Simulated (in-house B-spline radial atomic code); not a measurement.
# Ds⁴¹⁺: binding energies from hole states

Wanted: ΔSCF binding energies of Ds⁴¹⁺.

The numbers are computed with in-house B-spline radial atomic code version 1 (Dirac-Hartree-Fock, average of configuration, Fermi nucleus, basis-set limit), except any that are marked as measured or tabulated.

### 1 What is computed

```
element       : darmstadtium (Z = 110)
charge        : +41
electrons     : 69
configuration : [Xe] 4f14 5d1
Hamiltonian   : Dirac-Coulomb
nucleus       : Fermi, rms radius 6.052 fm
```

The outer shells:

[Xe] 4f14 5d1
```
[Xe] core
4f [↑↓][↑↓][↑↓][↑↓][↑↓][↑↓][↑↓]
5d [↑ ][  ][  ][  ][  ]
```

The boxes draw the filling by Hund's rule, which heavy ions in jj coupling don't follow; these runs average over all states of the configuration.

Settings, as recorded:

```ini
Z = 110
electrons = 69.0
configuration = [Xe] 4f14 5d1
hamiltonian = dirac
method = hf
spin_polarised = False
nucleus = fermi
rms_radius = 6.0522139476378785
mass_number = 282
atomic_mass = 282.166174
speed_of_light = 137.035999084
```

The reference is known from an earlier run: -44189.604822 hartree in all. Up to eight levels, counted from the top:

```
orbital  occupation  energy (eV)  <r> (bohr)
  4d5/2           6     -2831.07      0.2724
  4f5/2           6     -2347.29      0.2504
  4f7/2           8     -2313.14      0.2553
  5s1/2           2     -2015.66      0.4464
  5p1/2           2     -1897.20      0.4500
  5p3/2           4     -1665.25      0.5100
  5d3/2         0.4     -1501.56      0.5199
  5d5/2         0.6     -1463.59      0.5352
```

### 2 The 1s hole

Changes to the settings of step 1:

```diff
@@ -1,4 +1,4 @@
 Z = 110
-electrons = 69.0
-configuration = [Xe] 4f14 5d1
+electrons = 68.0
+configuration = 1s1 2s2 2p6 3s2 3p6 3d10 4s2 4p6 4d10 4f14 5s2 5p6 5d1
 hamiltonian = dirac
```

From the run's result record (rounded, not every field):

```text
{
  "status": "converged",
  "scf [iteration, energy, orbital gradient]": [
    [1, -37085.908899, 9.93],
    [2, -37370.6550645, 3.14],
    [3, -37401.7711696, 1.1],
    [4, -37405.6463247, 0.379],
    [5, -37406.1018089, 0.119],
    [6, -37406.1583816, 0.00261],
    [7, -37406.1583987, 0.000157],
    [8, -37406.1583988, 8.34e-06],
    [9, -37406.1583988, 1.29e-07]
  ],
  "energy [hartree]": {"total": -37406.1583988, "kinetic": 51092.2480514, "nuclear": -99233.6120614, "coulomb": 11224.4272231, "exact_exchange": -489.221611824},
  "breit [hartree]": {"gaunt": 44.52208, "retardation": -5.735145, "frequency_dependence": -1.304988},
  "qed [hartree]": {"self_energy": 51.2051, "uehling": -17.1925, "wichmann_kroll": 1.07393},
  "recoil [hartree]": 0.04055341,
  "total_with_corrections [hartree]": -37333.5493697,
  "orbitals [hartree, bohr; first row names the columns]": [
    ["name", "occ", "eps", "<r>"],
    ["1s1/2", 1.0, -6876.0475, 0.010152],
    ["2s1/2", 2.0, -1443.6975, 0.041349],
    ["2p1/2", 2.0, -1414.0357, 0.032121],
    ["2p3/2", 4.0, -1041.3164, 0.045132],
    ["3s1/2", 2.0, -430.01942, 0.10903],
    ["3p1/2", 2.0, -413.56621, 0.10065],
    ["3p3/2", 4.0, -322.73714, 0.12359],
    ["3d3/2", 4.0, -294.60651, 0.10543],
    ["3d5/2", 6.0, -278.68887, 0.11179],
    ["4s1/2", 2.0, -161.17812, 0.23246],
    ["4p1/2", 2.0, -152.75988, 0.22739],
    ["4p3/2", 4.0, -126.24475, 0.26702],
    ["4d3/2", 4.0, -112.33889, 0.25803],
    ["4d5/2", 6.0, -107.85165, 0.2687],
    ["4f5/2", 6.0, -89.791713, 0.24655],
    ["4f7/2", 8.0, -88.468123, 0.25148],
    ["5s1/2", 2.0, -76.783335, 0.44037],
    ["5p1/2", 2.0, -72.542168, 0.44255],
    ["5p3/2", 4.0, -63.605438, 0.50218],
    ["5d3/2", 0.4, -57.492771, 0.51097],
    ["5d5/2", 0.6, -56.014128, 0.52627]
  ],
  "sum_r [bohr^k]": {"-1": 902.5952, "1": 14.76172, "2": 4.948928},
  "energy_minus_base [hartree]": 6783.44642,
  "energy_minus_base_with_corrections [hartree]": 6731.40963
}
```

It took 1.5 s on 1 thread, shared host.

energy_minus_base is the energy less that of the reference run.

### 3 The 2s hole

Changes to the settings of step 2:

```diff
@@ -2,3 +2,3 @@
 electrons = 68.0
-configuration = 1s1 2s2 2p6 3s2 3p6 3d10 4s2 4p6 4d10 4f14 5s2 5p6 5d1
+configuration = 1s2 2s1 2p6 3s2 3p6 3d10 4s2 4p6 4d10 4f14 5s2 5p6 5d1
 hamiltonian = dirac
```

From the record:

```text
{
  "status": "converged",
  "scf [iteration, energy, orbital gradient]": [
    [1, -42455.4750799, 9.93],
    [2, -42739.0477136, 3.12],
    [3, -42769.5119691, 1.1],
    [4, -42773.3134969, 0.378],
    [5, -42773.7623179, 0.118],
    [6, -42773.8176743, 0.00296],
    [7, -42773.8176894, 0.000158],
    [8, -42773.8176895, 8.97e-06],
    [9, -42773.8176895, 1.24e-07]
  ],
  "energy [hartree]": {"total": -42773.8176895, "kinetic": 59385.4620835, "nuclear": -113047.005287, "coulomb": 11440.3313464, "exact_exchange": -552.605832775},
  "breit [hartree]": {"gaunt": 76.86016, "retardation": -7.781116, "frequency_dependence": -2.449843},
  "qed [hartree]": {"self_energy": 73.46363, "uehling": -25.21435, "wichmann_kroll": 1.586409},
  "recoil [hartree]": 0.04099536,
  "total_with_corrections [hartree]": -42657.3118111,
  "orbitals [hartree, bohr; first row names the columns]": [
    ["name", "occ", "eps", "<r>"],
    ["1s1/2", 2.0, -6813.1125, 0.010167],
    ["2s1/2", 1.0, -1435.836, 0.041677],
    ["2p1/2", 2.0, -1397.3367, 0.032443],
    ["2p3/2", 4.0, -1034.0396, 0.045376],
    ["3s1/2", 2.0, -427.84963, 0.1094],
    ["3p1/2", 2.0, -410.67926, 0.10124],
    ["3p3/2", 4.0, -321.53431, 0.12397],
    ["3d3/2", 4.0, -294.35196, 0.10562],
    ["3d5/2", 6.0, -278.57865, 0.11192],
    ["4s1/2", 2.0, -160.60156, 0.23315],
    ["4p1/2", 2.0, -151.98957, 0.22839],
    ["4p3/2", 4.0, -125.92375, 0.26765],
    ["4d3/2", 4.0, -112.27254, 0.25828],
    ["4d5/2", 6.0, -107.8284, 0.26885],
    ["4f5/2", 6.0, -89.888925, 0.24637],
    ["4f7/2", 8.0, -88.562247, 0.2513],
    ["5s1/2", 2.0, -76.594613, 0.44143],
    ["5p1/2", 2.0, -72.293098, 0.44408],
    ["5p3/2", 4.0, -63.497077, 0.50307],
    ["5d3/2", 0.4, -57.470688, 0.51128],
    ["5d5/2", 0.6, -56.005463, 0.52644]
  ],
  "sum_r [bohr^k]": {"-1": 1028.384, "1": 14.75167, "2": 4.960602},
  "energy_minus_base [hartree]": 1415.78713,
  "energy_minus_base_with_corrections [hartree]": 1407.64719
}
```

It took 1.5 s on 1 thread, shared host.

### 4 The 2p1/2 hole

In configurations, a minus sign after the shell means j = l − 1/2 and a plus sign j = l + 1/2; the count of electrons follows.

Changes to the settings of step 3:

```diff
@@ -2,3 +2,3 @@
 electrons = 68.0
-configuration = 1s2 2s1 2p6 3s2 3p6 3d10 4s2 4p6 4d10 4f14 5s2 5p6 5d1
+configuration = 1s2 2s2 2p-1 2p+4 3s2 3p6 3d10 4s2 4p6 4d10 4f14 5s2 5p6 5d1
 hamiltonian = dirac
```

From the record:

```text
{
  "status": "converged",
  "scf [iteration, energy, orbital gradient]": [
    [1, -42494.2740737, 9.93],
    [2, -42777.9182793, 3.12],
    [3, -42808.5671856, 1.1],
    [4, -42812.3895062, 0.378],
    [5, -42812.8401643, 0.119],
    [6, -42812.8958649, 0.00279],
    [7, -42812.8958811, 0.000159],
    [8, -42812.8958811, 8.76e-06],
    [9, -42812.8958811, 1.32e-07]
  ],
  "energy [hartree]": {"total": -42812.8958811, "kinetic": 59416.4991936, "nuclear": -113075.748081, "coulomb": 11400.4009545, "exact_exchange": -554.047948341},
  "breit [hartree]": {"gaunt": 73.54956, "retardation": -7.600899, "frequency_dependence": -2.44916},
  "qed [hartree]": {"self_energy": 77.57373, "uehling": -26.63553, "wichmann_kroll": 1.658579},
  "recoil [hartree]": 0.04664168,
  "total_with_corrections [hartree]": -42696.752967,
  "orbitals [hartree, bohr; first row names the columns]": [
    ["name", "occ", "eps", "<r>"],
    ["1s1/2", 2.0, -6822.1283, 0.010158],
    ["2s1/2", 2.0, -1436.134, 0.041537],
    ["2p1/2", 1.0, -1403.0179, 0.032544],
    ["2p3/2", 4.0, -1037.2208, 0.045295],
    ["3s1/2", 2.0, -428.62974, 0.10932],
    ["3p1/2", 2.0, -410.60277, 0.10113],
    ["3p3/2", 4.0, -321.96495, 0.12384],
    ["3d3/2", 4.0, -294.3093, 0.10561],
    ["3d5/2", 6.0, -278.73754, 0.11183],
    ["4s1/2", 2.0, -160.79902, 0.23293],
    ["4p1/2", 2.0, -151.98264, 0.22836],
    ["4p3/2", 4.0, -126.03788, 0.26743],
    ["4d3/2", 4.0, -112.26081, 0.25828],
    ["4d5/2", 6.0, -107.87155, 0.26872],
    ["4f5/2", 6.0, -89.863944, 0.24642],
    ["4f7/2", 8.0, -88.53962, 0.25134],
    ["5s1/2", 2.0, -76.658253, 0.44109],
    ["5p1/2", 2.0, -72.291957, 0.44406],
    ["5p3/2", 4.0, -63.535635, 0.50276],
    ["5d3/2", 0.4, -57.467393, 0.51129],
    ["5d5/2", 0.6, -56.020258, 0.52627]
  ],
  "sum_r [bohr^k]": {"-1": 1028.693, "1": 14.75537, "2": 4.957869},
  "energy_minus_base [hartree]": 1376.70894,
  "energy_minus_base_with_corrections [hartree]": 1368.20603
}
```

Wall time 1.6 s (1 thread, shared host).

Radial density 4πr²n(r) and radial functions P(r) = rR(r):

```csv
r (bohr),4πr²n,2p3/2,5d5/2
0.00106,68.60,0.0444,0.0001
0.00157,99.10,0.0888,0.0002
0.00233,135.0,0.1757,0.0005
0.00345,168.9,0.3394,0.0016
0.00511,188.0,0.6377,0.0047
0.00757,180.7,1.1486,0.0134
0.0112,155.0,1.9405,0.0366
0.0166,149.6,2.9975,0.0940
0.0246,185.3,4.0438,0.2192
0.0364,199.0,4.4742,0.4406
0.0539,175.4,3.7133,0.7019
0.0797,216.1,2.0363,0.7215
0.118,192.1,0.6120,0.0990
0.175,154.2,0.0766,-0.8837
0.259,151.5,0.0026,-0.7343
0.383,61.69,-0.0001,0.9278
0.567,23.31,0.0000,1.6383
0.840,1.672,0.0000,0.6300
1.24,0.006429,0.0000,0.0529
1.84,3.531e-07,0.0000,0.0005
```

On the record's full grid the radial density has clear maxima near r = 0.0051, 0.030, 0.097, 0.21 bohr.

### 5 The 2p3/2 hole

Changes to the settings of step 4:

```diff
@@ -2,3 +2,3 @@
 electrons = 68.0
-configuration = 1s2 2s2 2p-1 2p+4 3s2 3p6 3d10 4s2 4p6 4d10 4f14 5s2 5p6 5d1
+configuration = 1s2 2s2 2p-2 2p+3 3s2 3p6 3d10 4s2 4p6 4d10 4f14 5s2 5p6 5d1
 hamiltonian = dirac
```

From the record:

```text
{
  "status": "converged",
  "scf [iteration, energy, orbital gradient]": [
    [1, -42854.3366701, 9.93],
    [2, -43137.6665992, 3.12],
    [3, -43168.0581194, 1.1],
    [4, -43171.8511844, 0.378],
    [5, -43172.2991074, 0.118],
    [6, -43172.3543328, 0.00266],
    [7, -43172.3543486, 0.000159],
    [8, -43172.3543486, 8.71e-06],
    [9, -43172.3543486, 1.27e-07]
  ],
  "energy [hartree]": {"total": -43172.3543486, "kinetic": 61030.0614977, "nuclear": -115101.563552, "coulomb": 11460.9465577, "exact_exchange": -561.798851875},
  "breit [hartree]": {"gaunt": 77.32853, "retardation": -7.569025, "frequency_dependence": -1.861465},
  "qed [hartree]": {"self_energy": 78.18426, "uehling": -27.12985, "wichmann_kroll": 1.695988},
  "recoil [hartree]": 0.04396195,
  "total_with_corrections [hartree]": -43051.6619528,
  "orbitals [hartree, bohr; first row names the columns]": [
    ["name", "occ", "eps", "<r>"],
    ["1s1/2", 2.0, -6809.422, 0.010165],
    ["2s1/2", 2.0, -1432.6975, 0.041597],
    ["2p1/2", 2.0, -1397.0667, 0.032472],
    ["2p3/2", 3.0, -1034.7698, 0.045547],
    ["3s1/2", 2.0, -428.02613, 0.10945],
    ["3p1/2", 2.0, -410.47797, 0.10128],
    ["3p3/2", 4.0, -321.28932, 0.12393],
    ["3d3/2", 4.0, -294.34244, 0.10563],
    ["3d5/2", 6.0, -278.38885, 0.112],
    ["4s1/2", 2.0, -160.64123, 0.23313],
    ["4p1/2", 2.0, -151.93815, 0.22846],
    ["4p3/2", 4.0, -125.86247, 0.26774],
    ["4d3/2", 4.0, -112.27462, 0.25828],
    ["4d5/2", 6.0, -107.78589, 0.26895],
    ["4f5/2", 6.0, -89.900878, 0.24635],
    ["4f7/2", 8.0, -88.571637, 0.25129],
    ["5s1/2", 2.0, -76.606768, 0.44138],
    ["5p1/2", 2.0, -72.276392, 0.44418],
    ["5p3/2", 4.0, -63.476468, 0.50323],
    ["5d3/2", 0.4, -57.471231, 0.51128],
    ["5d5/2", 0.6, -55.991585, 0.52658]
  ],
  "sum_r [bohr^k]": {"-1": 1047.119, "1": 14.75067, "2": 4.961967},
  "energy_minus_base [hartree]": 1017.25047,
  "energy_minus_base_with_corrections [hartree]": 1013.29705
}
```

It took 1.5 s on 1 thread, shared host.

### 6 The 3s hole

Changes to the settings of step 5:

```diff
@@ -2,3 +2,3 @@
 electrons = 68.0
-configuration = 1s2 2s2 2p-2 2p+3 3s2 3p6 3d10 4s2 4p6 4d10 4f14 5s2 5p6 5d1
+configuration = 1s2 2s2 2p6 3s1 3p6 3d10 4s2 4p6 4d10 4f14 5s2 5p6 5d1
 hamiltonian = dirac
```

From the record:

```text
{
  "status": "converged",
  "scf [iteration, energy, orbital gradient]": [
    [1, -43457.5029239, 10.0],
    [2, -43737.1207492, 3.69],
    [3, -43766.2954163, 1.2],
    [4, -43769.9564451, 0.375],
    [5, -43770.3926466, 0.156],
    [6, -43770.4456435, 0.00262],
    [7, -43770.4456608, 0.000188],
    [8, -43770.4456609, 1.1e-05],
    [9, -43770.4456609, 1.39e-07]
  ],
  "energy [hartree]": {"total": -43770.4456609, "kinetic": 61318.7976732, "nuclear": -116109.178953, "coulomb": 11592.8945938, "exact_exchange": -572.95897521},
  "breit [hartree]": {"gaunt": 80.86836, "retardation": -8.178044, "frequency_dependence": -2.384017},
  "qed [hartree]": {"self_energy": 77.44575, "uehling": -26.63063, "wichmann_kroll": 1.668353},
  "recoil [hartree]": 0.04232532,
  "total_with_corrections [hartree]": -43647.6135624,
  "orbitals [hartree, bohr; first row names the columns]": [
    ["name", "occ", "eps", "<r>"],
    ["1s1/2", 2.0, -6797.2279, 0.010167],
    ["2s1/2", 2.0, -1425.5402, 0.041706],
    ["2p1/2", 2.0, -1387.5235, 0.03256],
    ["2p3/2", 4.0, -1027.0548, 0.045528],
    ["3s1/2", 1.0, -426.43695, 0.11007],
    ["3p1/2", 2.0, -407.52194, 0.10173],
    ["3p3/2", 4.0, -319.35547, 0.12457],
    ["3d3/2", 4.0, -292.21661, 0.10627],
    ["3d5/2", 6.0, -276.79964, 0.11254],
    ["4s1/2", 2.0, -160.10514, 0.23359],
    ["4p1/2", 2.0, -151.43379, 0.22916],
    ["4p3/2", 4.0, -125.51728, 0.26842],
    ["4d3/2", 4.0, -111.89685, 0.25917],
    ["4d5/2", 6.0, -107.51904, 0.26966],
    ["4f5/2", 6.0, -89.911289, 0.24666],
    ["4f7/2", 8.0, -88.597188, 0.25153],
    ["5s1/2", 2.0, -76.443634, 0.44224],
    ["5p1/2", 2.0, -72.119618, 0.44515],
    ["5p3/2", 4.0, -63.360324, 0.50415],
    ["5d3/2", 0.4, -57.346737, 0.51248],
    ["5d5/2", 0.6, -55.90054, 0.52752]
  ],
  "sum_r [bohr^k]": {"-1": 1056.264, "1": 14.72206, "2": 4.97185},
  "energy_minus_base [hartree]": 419.159161,
  "energy_minus_base_with_corrections [hartree]": 417.345437
}
```

Run time: 1.5 s. Hardware: 1 thread, shared host.

### 7 The 3p1/2 hole

Changes to the settings of step 6:

```diff
@@ -2,3 +2,3 @@
 electrons = 68.0
-configuration = 1s2 2s2 2p6 3s1 3p6 3d10 4s2 4p6 4d10 4f14 5s2 5p6 5d1
+configuration = 1s2 2s2 2p6 3s2 3p-1 3p+4 3d10 4s2 4p6 4d10 4f14 5s2 5p6 5d1
 hamiltonian = dirac
```

From the record:

```text
{
  "status": "converged",
  "scf [iteration, energy, orbital gradient]": [
    [1, -43475.2143211, 9.93],
    [2, -43755.320248, 3.56],
    [3, -43784.6610352, 1.17],
    [4, -43788.3426165, 0.375],
    [5, -43788.780873, 0.15],
    [6, -43788.8341961, 0.00268],
    [7, -43788.8342145, 0.000184],
    [8, -43788.8342145, 1.02e-05],
    [9, -43788.8342145, 1.15e-07]
  ],
  "energy [hartree]": {"total": -43788.8342145, "kinetic": 61340.253077, "nuclear": -116134.347453, "coulomb": 11578.8876961, "exact_exchange": -573.627535151},
  "breit [hartree]": {"gaunt": 80.20461, "retardation": -8.148632, "frequency_dependence": -2.419203},
  "qed [hartree]": {"self_energy": 78.36566, "uehling": -26.96115, "wichmann_kroll": 1.684528},
  "recoil [hartree]": 0.04373687,
  "total_with_corrections [hartree]": -43666.0646663,
  "orbitals [hartree, bohr; first row names the columns]": [
    ["name", "occ", "eps", "<r>"],
    ["1s1/2", 2.0, -6799.0522, 0.010166],
    ["2s1/2", 2.0, -1426.6754, 0.041667],
    ["2p1/2", 2.0, -1387.7902, 0.032586],
    ["2p3/2", 4.0, -1027.8093, 0.045518],
    ["3s1/2", 2.0, -425.83165, 0.1098],
    ["3p1/2", 1.0, -408.67202, 0.10201],
    ["3p3/2", 4.0, -319.9963, 0.12446],
    ["3d3/2", 4.0, -291.99864, 0.10624],
    ["3d5/2", 6.0, -277.16143, 0.11247],
    ["4s1/2", 2.0, -160.27093, 0.23361],
    ["4p1/2", 2.0, -151.32475, 0.22901],
    ["4p3/2", 4.0, -125.592, 0.26831],
    ["4d3/2", 4.0, -111.91154, 0.25911],
    ["4d5/2", 6.0, -107.56207, 0.26955],
    ["4f5/2", 6.0, -89.879416, 0.24673],
    ["4f7/2", 8.0, -88.621801, 0.2514],
    ["5s1/2", 2.0, -76.489368, 0.44204],
    ["5p1/2", 2.0, -72.093603, 0.44523],
    ["5p3/2", 4.0, -63.383163, 0.50399],
    ["5d3/2", 0.4, -57.353639, 0.5124],
    ["5d5/2", 0.6, -55.914483, 0.52738]
  ],
  "sum_r [bohr^k]": {"-1": 1056.504, "1": 14.72578, "2": 4.970887},
  "energy_minus_base [hartree]": 400.770608,
  "energy_minus_base_with_corrections [hartree]": 398.894333
}
```

It took 1.5 s on 1 thread, shared host.

### 8 The 3p3/2 hole

Changes to the settings of step 7:

```diff
@@ -2,3 +2,3 @@
 electrons = 68.0
-configuration = 1s2 2s2 2p6 3s2 3p-1 3p+4 3d10 4s2 4p6 4d10 4f14 5s2 5p6 5d1
+configuration = 1s2 2s2 2p6 3s2 3p-2 3p+3 3d10 4s2 4p6 4d10 4f14 5s2 5p6 5d1
 hamiltonian = dirac
```

From the record:

```text
{
  "status": "converged",
  "scf [iteration, energy, orbital gradient]": [
    [1, -43564.9420733, 10.4],
    [2, -43843.2616481, 3.73],
    [3, -43872.0828679, 1.16],
    [4, -43875.7112272, 0.396],
    [5, -43876.1453938, 0.152],
    [6, -43876.1977571, 0.00271],
    [7, -43876.1977759, 0.000172],
    [8, -43876.197776, 1.08e-05],
    [9, -43876.197776, 1.12e-07]
  ],
  "energy [hartree]": {"total": -43876.197776, "kinetic": 61734.480423, "nuclear": -116645.636102, "coulomb": 11611.5623919, "exact_exchange": -576.604489021},
  "breit [hartree]": {"gaunt": 81.02761, "retardation": -8.151094, "frequency_dependence": -2.247922},
  "qed [hartree]": {"self_energy": 78.51088, "uehling": -27.09741, "wichmann_kroll": 1.694606},
  "recoil [hartree]": 0.04295051,
  "total_with_corrections [hartree]": -43752.4181506,
  "orbitals [hartree, bohr; first row names the columns]": [
    ["name", "occ", "eps", "<r>"],
    ["1s1/2", 2.0, -6795.8326, 0.010167],
    ["2s1/2", 2.0, -1425.1021, 0.041685],
    ["2p1/2", 2.0, -1386.7333, 0.032564],
    ["2p3/2", 4.0, -1026.1834, 0.045571],
    ["3s1/2", 2.0, -425.23363, 0.10985],
    ["3p1/2", 2.0, -407.56069, 0.10178],
    ["3p3/2", 3.0, -319.59614, 0.12497],
    ["3d3/2", 4.0, -291.90897, 0.10636],
    ["3d5/2", 6.0, -276.29807, 0.11261],
    ["4s1/2", 2.0, -160.14849, 0.23379],
    ["4p1/2", 2.0, -151.37089, 0.22926],
    ["4p3/2", 4.0, -125.43693, 0.26827],
    ["4d3/2", 4.0, -111.84036, 0.25932],
    ["4d5/2", 6.0, -107.45476, 0.26985],
    ["4f5/2", 6.0, -89.885224, 0.24682],
    ["4f7/2", 8.0, -88.534944, 0.2518],
    ["5s1/2", 2.0, -76.45305, 0.44224],
    ["5p1/2", 2.0, -72.100213, 0.44527],
    ["5p3/2", 4.0, -63.334255, 0.50431],
    ["5d3/2", 0.4, -57.327518, 0.51267],
    ["5d5/2", 0.6, -55.87827, 0.52775]
  ],
  "sum_r [bohr^k]": {"-1": 1061.155, "1": 14.71524, "2": 4.972543},
  "energy_minus_base [hartree]": 313.407046,
  "energy_minus_base_with_corrections [hartree]": 312.540849
}
```

Wall time 1.5 s (1 thread, shared host).

### 9 Binding energies

| hole | ΔSCF (eV) | with Breit, QED, recoil (eV) | −ε of the parent (eV) | −ε less ΔSCF (eV) |
| --- | --- | --- | --- | --- |
| 1s | 184587.0 | 183171.0 | 184693.1 | 106.14 |
| 2s | 38525.5 | 38304.0 | 38580.1 | 54.62 |
| 2p1/2 | 37462.2 | 37230.8 | 37524.5 | 62.37 |
| 2p3/2 | 27680.8 | 27573.2 | 27731.8 | 51.03 |
| 3s | 11405.9 | 11356.5 | 11430.8 | 24.88 |
| 3p1/2 | 10905.5 | 10854.5 | 10932.5 | 27.00 |
| 3p3/2 | 8528.24 | 8504.67 | 8549.64 | 21.40 |

What this shows: Relaxation of the remaining electrons brings each binding energy under −ε, by 106.1 eV for 1s and 21.40 eV for 3p3/2. The difference of the 1s and 2p3/2 holes gives a Kα1 line at 155597.8 eV for this charge state (with Breit, QED and recoil). The spin-orbit splitting of the 2p hole is 9657.57 eV with those corrections. Values are for the free ion, measured from the vacuum level.
